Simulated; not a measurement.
# CoIr: the effect of functional

CoIr:

```
CELL_PARAMETERS angstrom
1.29718 0.74893 4.07976
-1.29718 0.74893 4.07976
0.00000 -1.49785 4.07976
ATOMIC_POSITIONS crystal
Ir 0.50000 0.50000 0.50000
Co 0.00000 0.00000 0.00000
```

The cell comes from a database or a generator and needn't be the stable form of this composition.

The cell isn't the ideal one: volume scaled by 0.94.

Alike in all runs:

| Property | Result |
| --- | --- |
| Program | unnamed code |
| Task | single point |
| Potentials or basis | built-in PAW |
| k mesh | 12 × 12 × 12 |
| Occupations | fermi-dirac, width 0.05 eV |
| Spin | collinear spin, ferromagnetic start |
| Starting moments | [0.6, 2.0] μB |

```csv
functional,cutoff,pressure (GPa),moment (μB)
LDA,420 eV (not typed: the program's choice for these potentials),6.0,1.11
PBEsol,420 eV (not typed: the program's choice for these potentials),?,?
r2SCAN,500 eV (not typed: the program's choice for these potentials),24.6,2.06
```

Q: What does the run with functional PBEsol give?

A: Pressure 14.3 GPa; moment 1.27 μB.

Caveats: the PAW data sets come from PBE, with cores solved anew for the run's functional, which leaves a small shift of forces and pressure; the magnetic or orbital state may not be the lowest (some runs).

Runs at the PBE level aren't shown here.

Wall-clock times with 2 atoms in the input: LDA single point, 15 s; PBEsol single point, 18 s; r2SCAN single point, 53 s. They ran on one thread of Intel Xeon at 2.3 GHz. The times give a sense of scale, and aren't a controlled comparison. The hosts were shared, so the times are rough. The program was a development build.
